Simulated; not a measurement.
# ZrS: a response run at many settings

Aim: for ZrS, find the equilibrium cell, relax to small forces and stress and test how the response depends on the settings, sound and unsound.

The COD entry's cell or inner coordinates are ideal or old and differ from later refinements, so a difference from it is no clean test against experiment.

Method: DFT LDA, scalar-relativistic, plane waves, PAW.

**1. The structure to begin with**

The structure is cubic, space group Fm-3m (No. 225). Conventional cell: a = 5.250 Å, b = 5.250 Å, c = 5.250 Å, α = 90.00°, β = 90.00°, γ = 90.00°. Zr (site symmetry m-3m) has 6 S at 2.62 Å as nearest neighbours. S (site symmetry m-3m) has 6 Zr at 2.62 Å as nearest neighbours.

As a file:

```cif
data_structure
_symmetry_space_group_name_H-M 'P 1'
_symmetry_Int_Tables_number 1
_cell_length_a 3.7123
_cell_length_b 3.7123
_cell_length_c 3.7123
_cell_angle_alpha 60.000
_cell_angle_beta 60.000
_cell_angle_gamma 60.000
_cell_volume 36.18
loop_
_atom_site_label
_atom_site_type_symbol
_atom_site_fract_x
_atom_site_fract_y
_atom_site_fract_z
_atom_site_occupancy
Zr1 Zr 0.00000 0.00000 0.00000 1
S1 S 0.50000 0.50000 0.50000 1
```

Source of the structure: the Crystallography Open Database.

**2. Probe: one point at the start**

File input.yaml:

```yaml
crystal:
  lattice:
    - [0.0, 2.625, 2.625]
    - [2.625, 0.0, 2.625]
    - [2.625, 2.625, 0.0]
  atoms:
    - { symbol: Zr, position: [0.0, 0.0, 0.0] }
    - { symbol: S, position: [0.5, 0.5, 0.5] }
basis:
  ecutwfc: 420
kpoints:
  mp_grid: { grid: [6, 6, 6] }
hamiltonian:
  xc: lda
scf:
  occupations: { method: gaussian, width: 0.1 }
output:
  forces: true
  stress: true
  eigenvalues: true
```

Started as:

```sh
dft run input.yaml --threads 1 --pin off --max-ram 3072MiB --backend cpu --events-out ev --progress --plain --runs-dir out
```

Standard output, cut to the lines that bear on the results:

```text
[...]
SCF converged after 6 iterations
Free energy (F): -4950.079814 eV
[...]
E sigma→0 (E₀):  -4950.073057 eV
Entropy (-TS):   -0.013514 eV (-6.757 meV/atom)
Fermi energy:    14.411765 eV
[...]
--- Forces (eV/Å), atoms counted from 1 ---
  atom   1  Zr    -0.00000000     0.00000000     0.00000000
  atom   2  S      0.00000000    -0.00000000    -0.00000000
[...]
--- Stress (GPa, compression-positive) ---
       -8.764498      -0.000000      -0.000000
        0.000000      -8.764498       0.000000
       -0.000000       0.000000      -8.764498
  P = ⅓ Tr σ = -8.7645 GPa (-87.645 kbar)
--- Band table (eV; the first three rows and the last of 16) ---
  k-point 0: bands = ["-35.5516", "-13.5589", "-13.5589", "-13.5589", "-1.4287", "10.8522", "10.8522", "10.8522", "12.9522", "12.9522", "12.9522", "13.6130", "13.6130", "16.1177", "21.5452", "26.5058", "26.5058"]
[...]
```

Run time: 4.4 s. Hardware: 1 thread of Intel Xeon at 2.50GHz (Skylake/Cascade Lake), shared host; peak memory 0.29 GiB.

The probe gives pressure -8.8 GPa, largest force 0.00 eV/Å, gap on this mesh none (metal). Stress or forces are large, so a loose relaxation on a coarse mesh comes first.

**3. A loose first relaxation**

Edit input.yaml of step 2 so:

```diff
@@ -20 +20,6 @@
   eigenvalues: true
+relax:
+  adjacent_minimum: "off"
+  f_tol: 0.05
+  max_steps: 80
+  cell: { stress_tol: 0.5 }
```

Started as:

```sh
dft run input.yaml --threads 1 --pin off --max-ram 3072MiB --backend cpu --events-out ev --progress --plain --runs-dir out
```

Standard output:

```text
Warning: RAYON_NUM_THREADS=1 ignored (pool sized by the plan → 1); use --threads N
Engine: dft, x86_64-unknown-linux-gnu
Pseudopotentials: kind: paw
Pseudopotential: Zr, paw, valence charge 12, recommended cutoff 420 eV (normal), Zr.paw
Pseudopotential: S, paw, valence charge 6, recommended cutoff 420 eV (normal), S.paw
Functional definition: SPW92
  exchange = slater_x
  correlation = pw_c
Crystal: 2 atoms, lattice volume = 36.176 Å³
Basis set: ecut = 420 eV, 725 PW (Γ)
Bands: 13, of which v1, the nominal top of the filled ones, is band 9 counted from 1 (8 counted from 0)
Symmetry: 48 space group operations
Space group: Fm-3m (ITA 225), of the structure as read, at distance tolerance 3.3e-5 Å
k-points: 16 of 216
Non-local potential: Zr, projectors of the file, l = 0: 3, l = 1: 2, l = 2: 2, l = 3: 2
Non-local potential: S, projectors of the file, l = 0: 2, l = 1: 2, l = 2: 2
PAW form: soft (Blöchl's): semilocal exchange-correlation on the pseudo side does not see the compensation charge
PAW frozen core: Zr, regenerated for the run's functional, and the local potential with it (the file was generated under x = pbe(κ = 0.804, μ = 0.2195149727645171), c = pbe(β = 0.06672455060314922))
PAW frozen core: S, regenerated for the run's functional, and the local potential with it (the file was generated under x = pbe(κ = 0.804, μ = 0.2195149727645171), c = pbe(β = 0.06672455060314922))
PAW one-centre angular grid: Zr, 590 points (default); XC on 64 Gauss nodes
PAW one-centre angular grid: S, 110 points (default); XC on 64 Gauss nodes
Initial density: superposition of atomic densities (neutral atoms: chi_scale 0, normalization atom), corrected by the library's trained network
Initial wavefunctions: pseudopotential atomic-orbital guess
Functional: x = slater, c = lda
SCF iter   1: F=—  HF=-4950.082784 eV  |F-HF|=—  |Δ(HF+E_count)|=         —  Δρ=5.45e-3  dr2=4.06e-3  ethr=1.77e-3  ⟨swp⟩=5.2  Hψ=2622  notcnv=0
automatic band count: the SCF goes on with 17 bands, as 13 were too few: the levels above may hold too much charge
preconditioner: auto → Kerker (q_TF=auto, 2.429 Å⁻¹)  [metal: Δε(μ)=0.045 eV  Ē_g=11.412 eV  σ=0.100 eV  W_gap=0.25  n_scr=14 (ndim 8)  ℏωp=19.5 eV  f_vac=0.000  D(μ)=2.68/eV (n_scr^D=26)]
SCF iter   2: F=—  HF=-4950.080299 eV  |F-HF|=—  |Δ(HF+E_count)|=   2.49e-3  Δρ=3.23e-3  dr2=1.77e-3  ethr=2.26e-5  ⟨swp⟩=1.4  Hψ=416  notcnv=0
SCF iter   3: F=—  HF=-4950.079826 eV  |F-HF|=—  |Δ(HF+E_count)|=   4.72e-4  Δρ=4.06e-4  dr2=4.03e-5  ethr=9.85e-6  ⟨swp⟩=1.3  Hψ=256  notcnv=0
SCF iter   4: F=—  HF=-4950.079815 eV  |F-HF|=—  |Δ(HF+E_count)|=   1.15e-5  Δρ=1.84e-4  dr2=6.25e-6  ethr=2.24e-7  ⟨swp⟩=2.2  Hψ=375  notcnv=0
SCF iter   5: F=—  HF=-4950.079814 eV  |F-HF|=—  |Δ(HF+E_count)|=   5.91e-7  Δρ=2.65e-5  dr2=2.88e-7  ethr=3.47e-8  ⟨swp⟩=2.1  Hψ=366  notcnv=0
SCF iter   6: F=-4950.079814 eV  HF=-4950.079814 eV  |F-HF|=1.96e-8  |Δ(HF+E_count)|=   7.31e-8  Δρ=8.09e-6  dr2=3.08e-8  ethr=5.56e-10  ⟨swp⟩=6.9  Hψ=1216  notcnv=0
SCF 1 converged in 6 iterations: F = -4950.079814 eV  dr2 = 3.08e-8
relax step   1: F+E_penalty+E_count = -4950.07981404 eV  Δ(F+E_penalty+E_count) = +0.000e0 eV  max|allowed force component| = 3.353e-30 eV/Å  Δτ_max = 0.0000 Å  P = -8.764 GPa  Ω = 36.176 Å³  (6 SCF iters, dr2 threshold 1.00e-7 eV, accepted)
Crystal: 2 atoms, lattice volume = 32.438 Å³
Basis set: ecut = 420 eV, 609 PW (Γ)
Bands: 17, of which v1, the nominal top of the filled ones, is band 9 counted from 1 (8 counted from 0)
Initial density: handed on by an earlier stage of this run
Initial wavefunctions: those handed on with the density
iter 1 solved again at ethr=1.39e-5 eV; its pass at ethr=3.10e-3 eV (dr2=2.50e-3 eV) is discarded
SCF iter   1: F=—  HF=-4950.114346 eV  |F-HF|=—  |Δ(HF+E_count)|=         —  Δρ=2.84e-3  dr2=2.52e-3  ethr=1.39e-5  ⟨swp⟩=2.0  Hψ=1711  notcnv=0
preconditioner: auto → none  [metal: Δε(μ)=0.036 eV  Ē_g=12.256 eV  σ=0.100 eV  W_gap=0.20  n_scr=8 (ndim 8)  ℏωp=20.6 eV  f_vac=0.000  D(μ)=2.66/eV (n_scr^D=26)]
SCF iter   2: F=—  HF=-4950.113380 eV  |F-HF|=—  |Δ(HF+E_count)|=   9.65e-4  Δρ=1.16e-3  dr2=3.28e-4  ethr=1.39e-5  ⟨swp⟩=2.1  Hψ=340  notcnv=0
SCF iter   3: F=—  HF=-4950.113231 eV  |F-HF|=—  |Δ(HF+E_count)|=   1.50e-4  Δρ=1.38e-4  dr2=3.36e-6  ethr=1.82e-6  ⟨swp⟩=2.1  Hψ=324  notcnv=0
SCF iter   4: F=—  HF=-4950.113230 eV  |F-HF|=—  |Δ(HF+E_count)|=   8.12e-7  Δρ=1.22e-5  dr2=1.81e-8  ethr=1.87e-8  ⟨swp⟩=2.1  Hψ=357  notcnv=0
iter 5 did not close the SCF: its close was put off for the readings that it lacked (scf_convergence_deferred on its scf_iter line)
SCF iter   5: F=-4950.113230 eV  HF=-4950.113230 eV  |F-HF|=7.19e-11  |Δ(HF+E_count)|=   1.12e-9  Δρ=2.79e-6  dr2=7.65e-10  ethr=1.01e-10  ⟨swp⟩=2.2  Hψ=390  notcnv=0
SCF iter   6: F=-4950.113230 eV  HF=-4950.113230 eV  |F-HF|=1.82e-12  |Δ(HF+E_count)|=  6.46e-11  Δρ=1.18e-7  dr2=1.84e-12  ethr=4.25e-12  ⟨swp⟩=1.1  Hψ=670  notcnv=0
SCF 2 converged in 6 iterations: F = -4950.113230 eV  dr2 = 1.84e-12
relax step   2: F+E_penalty+E_count = -4950.11322996 eV  Δ(F+E_penalty+E_count) = -3.342e-2 eV  max|allowed force component| = 1.496e-30 eV/Å  Δτ_max = 0.0000 Å  P = +7.582 GPa  Ω = 32.438 Å³  energy of the carried Pulay correction = +6.835e-4 eV  (6 SCF iters, dr2 threshold 2.00e-7 eV, accepted)
Crystal: 2 atoms, lattice volume = 34.071 Å³
Basis set: ecut = 420 eV, 645 PW (Γ)
iter 1 solved again at ethr=4.02e-6 eV; its pass at ethr=3.10e-3 eV (dr2=7.23e-4 eV) is discarded
SCF iter   1: F=—  HF=-4950.146088 eV  |F-HF|=—  |Δ(HF+E_count)|=         —  Δρ=1.41e-3  dr2=7.25e-4  ethr=4.02e-6  ⟨swp⟩=2.0  Hψ=1623  notcnv=0
preconditioner: auto → Kerker (q_TF=auto, 2.453 Å⁻¹)  [metal: Δε(μ)=0.043 eV  Ē_g=11.865 eV  σ=0.100 eV  W_gap=0.24  n_scr=14 (ndim 8)  ℏωp=20.1 eV  f_vac=0.000  D(μ)=2.67/eV (n_scr^D=26)]
SCF iter   2: F=—  HF=-4950.145869 eV  |F-HF|=—  |Δ(HF+E_count)|=   2.19e-4  Δρ=7.91e-4  dr2=2.28e-4  ethr=4.02e-6  ⟨swp⟩=1.0  Hψ=272  notcnv=0
SCF iter   3: F=—  HF=-4950.145790 eV  |F-HF|=—  |Δ(HF+E_count)|=   7.92e-5  Δρ=1.70e-4  dr2=1.18e-5  ethr=1.27e-6  ⟨swp⟩=2.0  Hψ=345  notcnv=0
SCF iter   4: F=—  HF=-4950.145788 eV  |F-HF|=—  |Δ(HF+E_count)|=   2.04e-6  Δρ=3.62e-5  dr2=3.17e-7  ethr=6.57e-8  ⟨swp⟩=1.8  Hψ=337  notcnv=0
SCF iter   5: F=-4950.145788 eV  HF=-4950.145788 eV  |F-HF|=2.33e-9  |Δ(HF+E_count)|=   3.67e-8  Δρ=5.38e-6  dr2=5.68e-9  ethr=1.11e-9  ⟨swp⟩=4.7  Hψ=977  notcnv=0
SCF 3 converged in 5 iterations: F = -4950.145788 eV  dr2 = 5.68e-9
relax step   3: F+E_penalty+E_count = -4950.14578787 eV  Δ(F+E_penalty+E_count) = -3.256e-2 eV  max|allowed force component| = 1.643e-29 eV/Å  Δτ_max = 0.0000 Å  P = -0.770 GPa  Ω = 34.071 Å³  energy of the carried Pulay correction = +3.759e-4 eV  (5 SCF iters, dr2 threshold 2.00e-7 eV, accepted)
Crystal: 2 atoms, lattice volume = 33.913 Å³
iter 1 solved again at ethr=3.73e-8 eV; its pass at ethr=3.10e-3 eV (dr2=6.72e-6 eV) is discarded
SCF iter   1: F=—  HF=-4950.146226 eV  |F-HF|=—  |Δ(HF+E_count)|=         —  Δρ=1.25e-4  dr2=5.25e-6  ethr=3.73e-8  ⟨swp⟩=2.0  Hψ=1491  notcnv=0
preconditioner: auto → Kerker (q_TF=auto, 2.455 Å⁻¹)  [metal: Δε(μ)=0.041 eV  Ē_g=11.907 eV  σ=0.100 eV  W_gap=0.23  n_scr=14 (ndim 8)  ℏωp=20.2 eV  f_vac=0.000  D(μ)=2.67/eV (n_scr^D=26)]
SCF iter   2: F=—  HF=-4950.146225 eV  |F-HF|=—  |Δ(HF+E_count)|=   1.63e-6  Δρ=7.04e-5  dr2=1.69e-6  ethr=2.92e-8  ⟨swp⟩=1.0  Hψ=272  notcnv=0
SCF iter   3: F=-4950.146224 eV  HF=-4950.146224 eV  |F-HF|=2.51e-8  |Δ(HF+E_count)|=   6.12e-7  Δρ=1.43e-5  dr2=8.31e-8  ethr=1.11e-9  ⟨swp⟩=3.1  Hψ=905  notcnv=0
SCF 4 converged in 3 iterations: F = -4950.146224 eV  dr2 = 8.31e-8
relax step   4: F+E_penalty+E_count = -4950.14622394 eV  Δ(F+E_penalty+E_count) = -4.361e-4 eV  max|allowed force component| = 3.616e-30 eV/Å  Δτ_max = 0.0000 Å  P = -0.057 GPa  Ω = 33.913 Å³  energy of the carried Pulay correction = +4.049e-4 eV  (3 SCF iters, dr2 threshold 2.00e-7 eV, accepted)
Initial wavefunctions: pseudopotential atomic-orbital guess (no wavefunctions were taken with the density)
iter 1 solved again at ethr=8.06e-7 eV; its pass at ethr=3.10e-3 eV (dr2=1.45e-4 eV) is discarded
SCF iter   1: F=—  HF=-4950.145881 eV  |F-HF|=—  |Δ(HF+E_count)|=         —  Δρ=5.33e-5  dr2=1.71e-7  ethr=8.06e-7  ⟨swp⟩=2.1  Hψ=1973  notcnv=0
eigensolver tolerance schedule: the retry pair's looser diagonalisation over-reported the residual by 848.11 of it (diagonalisation noise at 0.28 of the residual, at the tolerance the schedule requests for it); recorded, not acted on — ethr = c·dr2/N_el stays at c = 1.0e-1
SCF iter   2: F=—  HF=-4950.145882 eV  |F-HF|=—  |Δ(HF+E_count)|=   6.64e-7  Δρ=2.93e-5  dr2=6.53e-8  ethr=9.49e-10  ⟨swp⟩=2.2  Hψ=376  notcnv=0
SCF iter   3: F=-4950.145882 eV  HF=-4950.145882 eV  |F-HF|=1.26e-10  |Δ(HF+E_count)|=   3.14e-8  Δρ=3.01e-6  dr2=1.66e-9  ethr=1.11e-11  ⟨swp⟩=3.6  Hψ=999  notcnv=0
SCF 5 converged in 3 iterations: F = -4950.145882 eV  dr2 = 1.66e-9
relax step   5: F+E_penalty+E_count = -4950.14588179 eV  Δ(F+E_penalty+E_count) = +3.421e-4 eV  max|allowed force component| = 2.104e-30 eV/Å  Δτ_max = 0.0000 Å  P = -0.064 GPa  Ω = 33.913 Å³  stress off target by 6.37e-2 GPa  SCF on the basis re-selected at this cell (its energy is not comparable with the rows above)  (3 SCF iters)
basis re-selected at this cell: Δ(F+E_penalty+E_count) = +3.421e-4 eV, ΔP = -0.007 GPa vs the last step (what re-selecting the basis moved, of the pressure what is left beyond the Pulay correction that the steps carried, after the strain that the cell walked since its last selection, with what the two solves' SCF thresholds leave and, on support functions, any second-order correction that the steps lacked; it is no measure of the basis error at this ecutwfc). This SCF's stress stands 6.37e-2 GPa from its target on what of the cell is left free (relax.cell.stress_tol is 5.00e-1 GPa) and its largest allowed force component is 2.10e-30 eV/Å (relax.f_tol is 5.00e-2 eV/Å): within both
SCF converged after 3 iterations
Free energy (F): -4950.145882 eV
Harris-Foulkes:  -4950.145882 eV  (|F-HF|=1.26e-10)
Internal energy: -4950.132516 eV  (E = F + TS)
E sigma→0 (E₀):  -4950.139199 eV
Entropy (-TS):   -0.013365 eV (-6.683 meV/atom)
Fermi energy:    15.501988 eV
--- Per-component energies (eV) ---
  E_band       = -57.735259
  E_kinetic    = 448.683119
  E_local      = -667.702182  (includes V_loc(G=0)·N_el)
  E_nonlocal   = 112.900191
  E_hartree    = 210.358730
  E_xc         = -260.384510
  E_vxc        = -283.159399  (∫ρ·V_xc dr)
  E_paw        = -3418.220014  (= ΣΔE_a)
  E_vpaw       = -89.174132  (= ΣTr[D̂ρ^β])
  E_aug_tail   = 0.000025  (compensation charges beyond the density's cutoff)
  E_ewald      = -1376.291475
  E_core_change = 0.523598  (= ΣΔE_core)
  E_smearing   = -0.013365  (= −TS)
  E_closure    = -0.000000  (closes the sum)
  Σ components = -4950.145882   (vs F -4950.145882, Δ=0.00e0)
--- Forces (eV/Å), atoms counted from 1 ---
  atom   1  Zr     0.00000000    -0.00000000     0.00000000
  atom   2  S     -0.00000000    -0.00000000    -0.00000000
  max |Σ_I F_I| component: 5.52e-30 eV/Å
--- Stress (GPa, compression-positive) ---
       -0.063702      -0.000000      -0.000000
       -0.000000      -0.063702      -0.000000
       -0.000000      -0.000000      -0.063702
  P = ⅓ Tr σ = -0.0637 GPa (-0.637 kbar)
--- Band table (eV; the first three rows and the last of 16) ---
  k-point 0: bands = ["-34.3344", "-12.3469", "-12.3469", "-12.3469", "-0.6480", "11.9213", "11.9213", "11.9213", "13.8833", "13.8833", "13.8833", "14.6141", "14.6141", "17.7562", "22.6352", "28.1668", "28.1668"]
  k-point 1: bands = ["-34.3253", "-12.4659", "-12.3566", "-12.3566", "-0.2579", "10.2246", "10.7925", "10.7925", "14.4633", "14.4633", "14.4797", "16.3208", "16.3208", "19.1532", "23.6725", "26.5227", "26.7279"]
  k-point 2: bands = ["-34.3070", "-12.6929", "-12.3760", "-12.3760", "0.6284", "8.0564", "9.6263", "9.6263", "15.4726", "15.8551", "15.8551", "19.2283", "19.2283", "19.7976", "23.6284", "23.6284", "24.2880"]
  k-point 15: bands = ["-34.2863", "-12.6471", "-12.5407", "-12.5042", "0.5291", "9.2030", "9.4898", "9.7681", "13.9056", "16.8352", "17.0221", "17.9872", "18.2290", "21.4043", "23.4691", "25.0349", "26.6288"]
--- Relaxed structure (4 steps of the walk, 4 accepted, 1 SCFs on fresh bases) ---
  F+E_penalty+E_count = -4950.14588179 eV   max|allowed force component| = 2.104e-30 eV/Å   (the final SCF, on the basis selected at the relaxed cell)
  cell:  # Å, volume = 33.9133 Å³
    - [-2.1145793936516696e-33, 2.569093221194218, 2.5690932211942177]
    - [2.569093221194218, -1.9935643078704005e-33, 2.5690932211942177]
    - [2.569093221194218, 2.569093221194218, 1.5986729753209913e-33]
  atoms:
    - { symbol: Zr, position: [-9.171094973256311e-36, 3.974141155083237e-35, 1.222812663101309e-35] }
    - { symbol: S, position: [0.49999999999999994, 0.49999999999999994, 0.5] }
```

It took 18 s on 1 thread of Intel Xeon at 2.50GHz (Skylake/Cascade Lake), shared host; peak memory 0.31 GiB.

Relaxation path:

```
step  E - E(step 1) (eV/cell)  largest force component (eV/Å)  pressure (GPa)  volume (Å³)
   1                   0.0000                          0.0000           -8.76        36.18
   2                  -0.0334                          0.0000            7.58        32.44
   3                  -0.0660                          0.0000           -0.77        34.07
   4                  -0.0664                          0.0000           -0.06        33.91
   5                  -0.0661                          0.0000           -0.06        33.91
```

Step 1 is the start. Step 5 repeats the geometry before it on a plane-wave basis chosen anew for that cell, so its energy need not be comparable with the rows above.

Lengths and angles in the start's conventional setting:

|  | before | after | change |
| --- | --- | --- | --- |
| a (Å) | 5.250 | 5.138 | -2.1 % |
| b (Å) | 5.250 | 5.138 | -2.1 % |
| c (Å) | 5.250 | 5.138 | -2.1 % |
| volume (Å³/atom) | 18.09 | 16.96 | -6.3 % |
| shortest distance (Å) | 2.625 | 2.569 | -2.1 % |
| space group (0.01 Å) | Fm-3m | Fm-3m | same |

Forces and stress were held to the start's 48 operations: a distortion of lower symmetry was not tested.

[end of part 1 of 3]
